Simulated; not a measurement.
# CSO: one candidate structure, part 2 of 3

Where does CSO go from the start given, structure listed in a database for this formula (Cm, No. 8)?

DFT PBE, scalar-relativistic, plane waves, PAW. The steps go on from the part before.

**4. Relaxing cell and atoms (candidate A)**

input.yaml reads:

```yaml
crystal:
  lattice:
    - [2.6881115494, -3.624528071, 0.0]
    - [2.6881115494, 3.624528071, 0.0]
    - [-0.9637889241, 0.0, 4.2277865745]
  atoms:
    - { symbol: C, position: [0.5806340222, 0.5806340222, 0.2489325667] }
    - { symbol: S, position: [0.3197680859, 0.3197680859, 0.0005492298] }
    - { symbol: O, position: [0.7754088919, 0.7754088919, 0.4337972035] }
basis:
  ecutwfc: 420
kpoints:
  mp_grid: { grid: [6, 6, 6] }
hamiltonian:
  xc: pbe
scf:
  occupations: { method: gaussian, width: 0.02 }
output:
  forces: true
  stress: true
  eigenvalues: true
relax:
  adjacent_minimum: "off"
  f_tol: 0.01
  max_steps: 80
  cell: { stress_tol: 0.05 }
```

Launch:

```sh
$ dft run input.yaml --threads 1 --pin off --max-ram 2560MiB --backend cpu --events-out ev --progress --plain --runs-dir out
```

Log:

```text
Warning: RAYON_NUM_THREADS=1 ignored (pool sized by the plan → 1); use --threads N
Engine: dft, aarch64-unknown-linux-gnu
Pseudopotentials: kind: paw
Pseudopotential: C, paw, valence charge 4, recommended cutoff 420 eV (normal), C.paw
Pseudopotential: S, paw, valence charge 6, recommended cutoff 420 eV (normal), S.paw
Pseudopotential: O, paw, valence charge 6, recommended cutoff 420 eV (normal), O.paw
Functional definition: PBE
  parameter kappa = 0.804
  parameter beta = 0.06672455060314922
  exchange = pbe_x(kappa = kappa, mu = beta*pi^2/3)
  correlation = pbe_c(beta = beta)
Crystal: 3 atoms, lattice volume = 82.384 Å³
Basis set: ecut = 420 eV, 1603 PW (Γ), exchange–correlation on 64×64×60 points (8 copies of the dense FFT grid, shifted against one another)
Bands: 12, of which v1, the nominal top of the filled ones, is band 8 counted from 1 (7 counted from 0)
Symmetry: 2 space group operations
Space group: Cm (ITA 8), of the structure as read, at distance tolerance 4.4e-5 Å
k-points: 68 of 216 (time reversal used)
Non-local potential: C, projectors of the file, l = 0: 2, l = 1: 2, l = 2: 1
Non-local potential: S, projectors of the file, l = 0: 2, l = 1: 2, l = 2: 2
Non-local potential: O, projectors of the file, l = 0: 2, l = 1: 2, l = 2: 1
PAW form: soft (Blöchl's): semilocal exchange-correlation on the pseudo side does not see the compensation charge
PAW one-centre angular grid: C, 110 points (default); XC on 64 Gauss nodes
PAW one-centre angular grid: S, 110 points (default); XC on 64 Gauss nodes
PAW one-centre angular grid: O, 110 points (default); XC on 64 Gauss nodes
Initial density: superposition of atomic densities (neutral atoms: chi_scale 0, normalization atom), corrected by the library's trained network
Initial wavefunctions: pseudopotential atomic-orbital guess
Functional: x = pbe(κ = 0.804, μ = 0.2195149727645171), c = pbe(β = 0.06672455060314922)
SCF iter   1: F=—  HF=-1719.582311 eV  |F-HF|=—  |Δ(HF+E_count)|=         —  Δρ=4.18e-3  dr2=2.62e-2  ethr=1.77e-3  ⟨swp⟩=6.0  Hψ=5946  notcnv=0
preconditioner: auto → none  [insulator: Δε(μ)=5.018 eV  Ē_g=11.273 eV  σ=0.020 eV  W_gap=1.00  n_scr=12 (ndim 8)  ℏωp=15.3 eV  f_vac=0.255  D(μ)=0.00/eV (n_scr^D=0)  ε∞_Penn≈2.8]
SCF iter   2: F=—  HF=-1719.579840 eV  |F-HF|=—  |Δ(HF+E_count)|=   2.47e-3  Δρ=3.66e-3  dr2=2.01e-2  ethr=1.64e-4  ⟨swp⟩=3.5  Hψ=2164  notcnv=0
SCF iter   3: F=—  HF=-1719.575313 eV  |F-HF|=—  |Δ(HF+E_count)|=   4.53e-3  Δρ=8.50e-4  dr2=3.75e-4  ethr=1.25e-4  ⟨swp⟩=2.9  Hψ=1523  notcnv=0
SCF iter   4: F=—  HF=-1719.575987 eV  |F-HF|=—  |Δ(HF+E_count)|=   6.74e-4  Δρ=6.08e-4  dr2=3.29e-4  ethr=2.34e-6  ⟨swp⟩=2.0  Hψ=1515  notcnv=0
SCF iter   5: F=—  HF=-1719.576013 eV  |F-HF|=—  |Δ(HF+E_count)|=   2.51e-5  Δρ=1.37e-4  dr2=1.76e-5  ethr=2.05e-6  ⟨swp⟩=2.2  Hψ=1429  notcnv=0
SCF iter   6: F=—  HF=-1719.576048 eV  |F-HF|=—  |Δ(HF+E_count)|=   3.56e-5  Δρ=4.43e-5  dr2=1.00e-6  ethr=1.10e-7  ⟨swp⟩=1.8  Hψ=1150  notcnv=0
SCF iter   7: F=-1719.576050 eV  HF=-1719.576050 eV  |F-HF|=4.46e-9  |Δ(HF+E_count)|=   1.66e-6  Δρ=9.41e-6  dr2=8.03e-8  ethr=6.25e-10  ⟨swp⟩=4.5  Hψ=4098  notcnv=0
SCF 1 converged in 7 iterations: F = -1719.576050 eV  dr2 = 8.03e-8
relax step   1: F+E_penalty+E_count = -1719.57604987 eV  Δ(F+E_penalty+E_count) = +0.000e0 eV  max|allowed force component| = 2.835e-2 eV/Å  Δτ_max = 0.0000 Å  P = +0.102 GPa  Ω = 82.384 Å³  (7 SCF iters, dr2 threshold 1.00e-7 eV, accepted)
Crystal: 3 atoms, lattice volume = 83.289 Å³
Basis set: ecut = 420 eV, 1631 PW (Γ), exchange–correlation on 64×64×60 points (8 copies of the dense FFT grid, shifted against one another)
Initial density: handed on by an earlier stage of this run
Initial wavefunctions: those handed on with the density
iter 1 solved again at ethr=2.91e-6 eV; its pass at ethr=3.10e-3 eV (dr2=4.65e-4 eV) is discarded
SCF iter   1: F=—  HF=-1719.575856 eV  |F-HF|=—  |Δ(HF+E_count)|=         —  Δρ=9.67e-4  dr2=3.93e-4  ethr=2.91e-6  ⟨swp⟩=3.0  Hψ=6454  notcnv=0
preconditioner: auto → none  [insulator: Δε(μ)=4.978 eV  Ē_g=11.266 eV  σ=0.020 eV  W_gap=1.00  n_scr=12 (ndim 8)  ℏωp=15.2 eV  f_vac=0.255  D(μ)=0.00/eV (n_scr^D=0)  ε∞_Penn≈2.8]
SCF iter   2: F=—  HF=-1719.575768 eV  |F-HF|=—  |Δ(HF+E_count)|=   8.88e-5  Δρ=4.59e-4  dr2=8.88e-5  ethr=2.46e-6  ⟨swp⟩=3.0  Hψ=1288  notcnv=0
SCF iter   3: F=—  HF=-1719.575805 eV  |F-HF|=—  |Δ(HF+E_count)|=   3.77e-5  Δρ=3.73e-4  dr2=9.17e-5  ethr=5.55e-7  ⟨swp⟩=2.0  Hψ=1360  notcnv=0
SCF iter   4: F=—  HF=-1719.575788 eV  |F-HF|=—  |Δ(HF+E_count)|=   1.70e-5  Δρ=6.60e-5  dr2=2.42e-6  ethr=5.55e-7  ⟨swp⟩=2.1  Hψ=1365  notcnv=0
SCF iter   5: F=—  HF=-1719.575788 eV  |F-HF|=—  |Δ(HF+E_count)|=   9.83e-8  Δρ=1.53e-5  dr2=1.96e-7  ethr=1.51e-8  ⟨swp⟩=2.2  Hψ=1223  notcnv=0
SCF iter   6: F=-1719.575788 eV  HF=-1719.575788 eV  |F-HF|=2.60e-8  |Δ(HF+E_count)|=   1.61e-8  Δρ=6.84e-6  dr2=4.00e-8  ethr=9.43e-10  ⟨swp⟩=6.0  Hψ=3839  notcnv=0
SCF 2 converged in 6 iterations: F = -1719.575788 eV  dr2 = 4.00e-8
relax step   2: F+E_penalty+E_count = -1719.57578815 eV  Δ(F+E_penalty+E_count) = +2.617e-4 eV  max|allowed force component| = 1.455e-2 eV/Å  Δτ_max = 0.0095 Å  P = +0.069 GPa  Ω = 83.289 Å³  energy of the carried Pulay correction = -1.249e-3 eV  (6 SCF iters, dr2 threshold 1.51e-7 eV, accepted)
Crystal: 3 atoms, lattice volume = 85.016 Å³
Basis set: ecut = 420 eV, 1661 PW (Γ), exchange–correlation on 64×64×60 points (8 copies of the dense FFT grid, shifted against one another)
iter 1 solved again at ethr=7.51e-6 eV; its pass at ethr=3.10e-3 eV (dr2=1.20e-3 eV) is discarded
SCF iter   1: F=—  HF=-1719.574541 eV  |F-HF|=—  |Δ(HF+E_count)|=         —  Δρ=1.61e-3  dr2=1.18e-3  ethr=7.51e-6  ⟨swp⟩=2.0  Hψ=6574  notcnv=0
preconditioner: auto → none  [insulator: Δε(μ)=4.998 eV  Ē_g=11.249 eV  σ=0.020 eV  W_gap=1.00  n_scr=12 (ndim 8)  ℏωp=15.1 eV  f_vac=0.268  D(μ)=0.00/eV (n_scr^D=0)  ε∞_Penn≈2.8]
SCF iter   2: F=—  HF=-1719.574271 eV  |F-HF|=—  |Δ(HF+E_count)|=   2.70e-4  Δρ=7.67e-4  dr2=2.65e-4  ethr=7.36e-6  ⟨swp⟩=3.0  Hψ=1286  notcnv=0
SCF iter   3: F=—  HF=-1719.574289 eV  |F-HF|=—  |Δ(HF+E_count)|=   1.72e-5  Δρ=6.44e-4  dr2=2.74e-4  ethr=1.66e-6  ⟨swp⟩=2.0  Hψ=1360  notcnv=0
SCF iter   4: F=—  HF=-1719.574238 eV  |F-HF|=—  |Δ(HF+E_count)|=   5.11e-5  Δρ=1.37e-4  dr2=7.38e-6  ethr=1.66e-6  ⟨swp⟩=2.1  Hψ=1364  notcnv=0
SCF iter   5: F=—  HF=-1719.574243 eV  |F-HF|=—  |Δ(HF+E_count)|=   5.27e-6  Δρ=3.03e-5  dr2=8.13e-7  ethr=4.61e-8  ⟨swp⟩=2.3  Hψ=1281  notcnv=0
SCF iter   6: F=-1719.574243 eV  HF=-1719.574243 eV  |F-HF|=8.01e-9  |Δ(HF+E_count)|=   8.02e-8  Δρ=1.14e-5  dr2=6.64e-8  ethr=4.54e-10  ⟨swp⟩=3.2  Hψ=3587  notcnv=0
SCF 3 converged in 6 iterations: F = -1719.574243 eV  dr2 = 6.64e-8
relax step   3: F+E_penalty+E_count = -1719.57424274 eV  Δ(F+E_penalty+E_count) = +1.545e-3 eV  max|allowed force component| = 1.766e-2 eV/Å  Δτ_max = 0.0169 Å  P = -0.001 GPa  Ω = 85.016 Å³  energy of the carried Pulay correction = -3.594e-3 eV  (6 SCF iters, dr2 threshold 7.27e-8 eV, accepted)
[... from here on, the SCF cycles and remarks between the steps are left out ...]
relax step   4: F+E_penalty+E_count = -1719.57404120 eV  Δ(F+E_penalty+E_count) = +2.015e-4 eV  max|allowed force component| = 1.708e-1 eV/Å  Δτ_max = 0.0073 Å  P = -0.234 GPa  Ω = 84.767 Å³  energy of the carried Pulay correction = -3.259e-3 eV  (6 SCF iters, dr2 threshold 1.95e-8 eV, rejected (line search))
relax step   5: F+E_penalty+E_count = -1719.57456861 eV  Δ(F+E_penalty+E_count) = -3.259e-4 eV  max|allowed force component| = 1.341e-2 eV/Å  Δτ_max = 0.0035 Å  P = -0.006 GPa  Ω = 84.836 Å³  energy of the carried Pulay correction = -3.351e-3 eV  (8 SCF iters, accepted)
relax step   6: F+E_penalty+E_count = -1719.57510240 eV  Δ(F+E_penalty+E_count) = -5.338e-4 eV  max|allowed force component| = 1.176e-2 eV/Å  Δτ_max = 0.0023 Å  P = -0.021 GPa  Ω = 84.505 Å³  energy of the carried Pulay correction = -2.904e-3 eV  (6 SCF iters, dr2 threshold 1.12e-8 eV, accepted)
relax step   7: F+E_penalty+E_count = -1719.57529966 eV  Δ(F+E_penalty+E_count) = -1.973e-4 eV  max|allowed force component| = 2.318e-2 eV/Å  Δτ_max = 0.0034 Å  P = +0.052 GPa  Ω = 84.362 Å³  energy of the carried Pulay correction = -2.711e-3 eV  (6 SCF iters, dr2 threshold 8.65e-9 eV, accepted)
relax step   8: F+E_penalty+E_count = -1719.57530380 eV  Δ(F+E_penalty+E_count) = -4.138e-6 eV  max|allowed force component| = 5.525e-4 eV/Å  Δτ_max = 0.0009 Å  P = +0.001 GPa  Ω = 84.370 Å³  energy of the carried Pulay correction = -2.722e-3 eV  (5 SCF iters, dr2 threshold 6.16e-8 eV, accepted)
relax step   9: F+E_penalty+E_count = -1719.57891925 eV  Δ(F+E_penalty+E_count) = -3.615e-3 eV  max|allowed force component| = 1.815e-3 eV/Å  Δτ_max = 0.0000 Å  P = +0.068 GPa  Ω = 84.370 Å³  stress off target by 1.57e-1 GPa  SCF on the basis re-selected at this cell (its energy is not comparable with the rows above)  (7 SCF iters)
relax step  10: F+E_penalty+E_count = -1719.57899734 eV  Δ(F+E_penalty+E_count) = -7.810e-5 eV  max|allowed force component| = 4.091e-3 eV/Å  Δτ_max = 0.0043 Å  P = +0.052 GPa  Ω = 84.657 Å³  energy of the carried Pulay correction = -4.441e-4 eV  (6 SCF iters, dr2 threshold 6.14e-8 eV, accepted)
relax step  11: F+E_penalty+E_count = -1719.57776875 eV  Δ(F+E_penalty+E_count) = +1.229e-3 eV  max|allowed force component| = 4.283e-3 eV/Å  Δτ_max = 0.0066 Å  P = +0.023 GPa  Ω = 85.709 Å³  energy of the carried Pulay correction = -2.054e-3 eV  (6 SCF iters, dr2 threshold 2.56e-8 eV, accepted)
relax step  12: F+E_penalty+E_count = -1719.57705895 eV  Δ(F+E_penalty+E_count) = +7.098e-4 eV  max|allowed force component| = 2.820e-3 eV/Å  Δτ_max = 0.0009 Å  P = +0.006 GPa  Ω = 86.190 Å³  energy of the carried Pulay correction = -2.812e-3 eV  (8 SCF iters, accepted)
relax step  13: F+E_penalty+E_count = -1719.57668831 eV  Δ(F+E_penalty+E_count) = +3.706e-4 eV  max|allowed force component| = 1.425e-3 eV/Å  Δτ_max = 0.0003 Å  P = -0.000 GPa  Ω = 86.423 Å³  energy of the carried Pulay correction = -3.195e-3 eV  (8 SCF iters, accepted)
relax step  14: F+E_penalty+E_count = -1719.58037135 eV  Δ(F+E_penalty+E_count) = -3.683e-3 eV  max|allowed force component| = 9.152e-4 eV/Å  Δτ_max = 0.0000 Å  P = +0.030 GPa  Ω = 86.423 Å³  stress off target by 8.60e-2 GPa  SCF on the basis re-selected at this cell (its energy is not comparable with the rows above)  (7 SCF iters)
relax step  15: F+E_penalty+E_count = -1719.57949406 eV  Δ(F+E_penalty+E_count) = +8.773e-4 eV  max|allowed force component| = 4.065e-3 eV/Å  Δτ_max = 0.0039 Å  P = +0.018 GPa  Ω = 87.222 Å³  energy of the carried Pulay correction = -1.204e-3 eV  (6 SCF iters, dr2 threshold 1.85e-8 eV, accepted)
relax step  16: F+E_penalty+E_count = -1719.57857929 eV  Δ(F+E_penalty+E_count) = +9.148e-4 eV  max|allowed force component| = 1.849e-3 eV/Å  Δτ_max = 0.0037 Å  P = +0.002 GPa  Ω = 87.830 Å³  energy of the carried Pulay correction = -2.176e-3 eV  (8 SCF iters, accepted)
iter 1 solved again at ethr=1.27e-6 eV; its pass at ethr=3.10e-3 eV (dr2=2.03e-4 eV) is discarded
SCF iter   1: F=—  HF=-1719.580695 eV  |F-HF|=—  |Δ(HF+E_count)|=         —  Δρ=1.14e-4  dr2=1.44e-6  ethr=1.27e-6  ⟨swp⟩=3.3  Hψ=8228  notcnv=0
preconditioner: auto → none  [insulator: Δε(μ)=5.026 eV  Ē_g=11.231 eV  σ=0.020 eV  W_gap=1.00  n_scr=12 (ndim 8)  ℏωp=14.8 eV  f_vac=0.284  D(μ)=0.00/eV (n_scr^D=0)  ε∞_Penn≈2.7]
SCF iter   2: F=—  HF=-1719.580896 eV  |F-HF|=—  |Δ(HF+E_count)|=   2.01e-4  Δρ=5.72e-5  dr2=7.84e-7  ethr=8.97e-9  ⟨swp⟩=2.2  Hψ=1387  notcnv=0
SCF iter   3: F=—  HF=-1719.580953 eV  |F-HF|=—  |Δ(HF+E_count)|=   5.66e-5  Δρ=3.75e-5  dr2=8.22e-7  ethr=4.90e-9  ⟨swp⟩=2.1  Hψ=1343  notcnv=0
SCF iter   4: F=—  HF=-1719.580968 eV  |F-HF|=—  |Δ(HF+E_count)|=   1.50e-5  Δρ=5.64e-6  dr2=6.44e-9  ethr=4.90e-9  ⟨swp⟩=2.7  Hψ=1400  notcnv=0
SCF iter   5: F=—  HF=-1719.580968 eV  |F-HF|=—  |Δ(HF+E_count)|=   5.49e-7  Δρ=1.28e-6  dr2=6.16e-10  ethr=4.03e-11  ⟨swp⟩=2.0  Hψ=1244  notcnv=0
SCF iter   6: F=—  HF=-1719.580968 eV  |F-HF|=—  |Δ(HF+E_count)|=   1.58e-8  Δρ=5.56e-7  dr2=2.24e-10  ethr=3.85e-12  ⟨swp⟩=2.0  Hψ=1345  notcnv=0
SCF iter   7: F=-1719.580968 eV  HF=-1719.580968 eV  |F-HF|=2.59e-11  |Δ(HF+E_count)|=  5.84e-10  Δρ=1.49e-7  dr2=7.95e-12  ethr=1.00e-12  ⟨swp⟩=5.2  Hψ=4304  notcnv=0
SCF 17 converged in 7 iterations: F = -1719.580968 eV  dr2 = 7.95e-12
relax step  17: F+E_penalty+E_count = -1719.58096823 eV  Δ(F+E_penalty+E_count) = -2.389e-3 eV  max|allowed force component| = 1.450e-3 eV/Å  Δτ_max = 0.0000 Å  P = +0.012 GPa  Ω = 87.830 Å³  stress off target by 4.74e-2 GPa  SCF on the basis re-selected at this cell (its energy is not comparable with the rows above)  (7 SCF iters)
basis re-selected at this cell: Δ(F+E_penalty+E_count) = -2.389e-3 eV, ΔP = +0.009 GPa vs the last step (what re-selecting the basis moved, of the pressure what is left beyond the Pulay correction that the steps carried, after the strain that the cell walked since its last selection, with what the two solves' SCF thresholds leave and, on support functions, any second-order correction that the steps lacked; it is no measure of the basis error at this ecutwfc). This SCF's stress stands 4.74e-2 GPa from its target on what of the cell is left free (relax.cell.stress_tol is 5.00e-2 GPa) and its largest allowed force component is 1.45e-3 eV/Å (relax.f_tol is 1.00e-2 eV/Å): within both
SCF converged after 7 iterations
Free energy (F): -1719.580968 eV
Harris-Foulkes:  -1719.580968 eV  (|F-HF|=2.59e-11)
Internal energy: -1719.580968 eV  (E = F + TS)
E sigma→0 (E₀):  -1719.580968 eV
Fermi energy:    -0.019875 eV
--- Per-component energies (eV) ---
  E_band       = -148.340752
  E_kinetic    = 364.812988
  E_local      = -1120.804890  (includes V_loc(G=0)·N_el)
  E_nonlocal   = 105.519203
  E_hartree    = 392.234793
  E_xc         = -214.564383
  E_vxc        = -234.910311  (∫ρ·V_xc dr)
  E_paw        = -857.679459  (= ΣΔE_a)
  E_vpaw       = -47.429749  (= ΣTr[D̂ρ^β])
  E_aug_tail   = 0.002444  (compensation charges beyond the density's cutoff)
  E_ewald      = -389.101665
  E_smearing   = -0.000000  (= −TS)
  E_closure    = 0.000000  (closes the sum)
  Σ components = -1719.580968   (vs F -1719.580968, Δ=0.00e0)
--- Forces (eV/Å), atoms counted from 1 ---
  atom   1  C     -0.00039388     0.00000000     0.00088949
  atom   2  S     -0.00092709     0.00000000    -0.00145117
  atom   3  O      0.00131986     0.00000000     0.00055963
  max |Σ_I F_I| component: 2.05e-6 eV/Å
--- Stress (GPa, compression-positive) ---
        0.028225       0.000000      -0.026255
        0.000000      -0.003853       0.000000
       -0.026258       0.000000       0.011504
  P = ⅓ Tr σ = 0.0120 GPa (0.120 kbar)
--- Band table (eV; the first three rows and the last of 68) ---
  k-point 0: bands = ["-23.7141", "-15.7791", "-8.9096", "-6.7448", "-6.7294", "-6.6194", "-2.6179", "-2.5987", "2.5526", "2.5540", "2.9990", "5.8000"]
  k-point 1: bands = ["-23.7129", "-15.7779", "-8.8465", "-6.8022", "-6.7447", "-6.6868", "-2.6819", "-2.5836", "2.5897", "2.6186", "3.4100", "5.7941"]
  k-point 2: bands = ["-23.7105", "-15.7753", "-8.7005", "-7.0101", "-6.7746", "-6.7445", "-2.8023", "-2.5530", "2.6647", "2.8575", "4.3269", "5.7854"]
  k-point 67: bands = ["-23.7041", "-15.7382", "-8.6522", "-7.0023", "-6.9399", "-6.9295", "-2.8903", "-2.8724", "3.0834", "3.1222", "5.1106", "6.6223"]
--- Relaxed structure (14 steps of the walk, 13 accepted, 3 SCFs on fresh bases) ---
  F+E_penalty+E_count = -1719.58096823 eV   max|allowed force component| = 1.450e-3 eV/Å   (the final SCF, on the basis selected at the relaxed cell)
  cell:  # Å, volume = 87.8303 Å³
    - [2.826856537617802, -3.601332587545597, -0.07140975257835346]
    - [2.826856537617802, 3.601332587545597, -0.07140975257835346]
    - [-1.1258454712901889, -6.847690485259196e-19, 4.3421171457268315]
  atoms:
    - { symbol: C, position: [0.5802443760372751, 0.5802443760372751, 0.24891295344138356] }
    - { symbol: S, position: [0.3245573105464269, 0.3245573105464269, -0.0009053319612806719] }
    - { symbol: O, position: [0.771009313416298, 0.771009313416298, 0.4352713785198973] }
```

Run time: 2.5 min. Hardware: 1 thread of Arm Neoverse V1, shared host; peak memory 0.4 GiB.

The steps of the relaxation:

```
step  E - E(step 1) (eV/cell)  largest force component (eV/Å)  pressure (GPa)  volume (Å³)
   1                   0.0000                          0.0284            0.10        82.38
   2                   0.0003                          0.0145            0.07        83.29
   3                   0.0018                          0.0177            0.00        85.02
   4                   0.0020                          0.1708           -0.23        84.77
   5                   0.0015                          0.0134           -0.01        84.84
   6                   0.0009                          0.0118           -0.02        84.50
   7                   0.0007                          0.0232            0.05        84.36
   8                   0.0007                          0.0006            0.00        84.37
   9                  -0.0029                          0.0018            0.07        84.37
  10                  -0.0029                          0.0041            0.05        84.66
  11                  -0.0017                          0.0043            0.02        85.71
  12                  -0.0010                          0.0028            0.01        86.19
  13                  -0.0006                          0.0014            0.00        86.42
  14                  -0.0043                          0.0009            0.03        86.42
  15                  -0.0034                          0.0041            0.02        87.22
  16                  -0.0025                          0.0018            0.00        87.83
  17                  -0.0049                          0.0014            0.01        87.83
```

Step 1 is the start. Steps 9, 14, 17 each repeat the geometry before them on a plane-wave basis chosen anew, so the energy can jump there without any move. Step 4 was tried and not accepted. The walk judges its steps with a correction for the finite basis (Pulay term) that this column leaves out, so accepted steps can climb here and lower ones be refused.

Lengths and angles in the start's conventional setting:

|  | before | after | change |
| --- | --- | --- | --- |
| a (Å) | 5.376 | 5.656 | +5.2 % |
| b (Å) | 7.249 | 7.203 | -0.6 % |
| c (Å) | 4.336 | 4.486 | +3.4 % |
| β (°) | 102.84 | 105.98 | +3.1 % |
| volume (Å³/atom) | 27.46 | 29.28 | +6.6 % |
| shortest distance (Å) | 1.169 | 1.169 | 0.0 % |
| space group (0.01 Å) | Cm | Cm | same |

The run keeps the 2 symmetry operations of the start, so it could not have lowered the symmetry.

(Continued in part 3 of 3.)
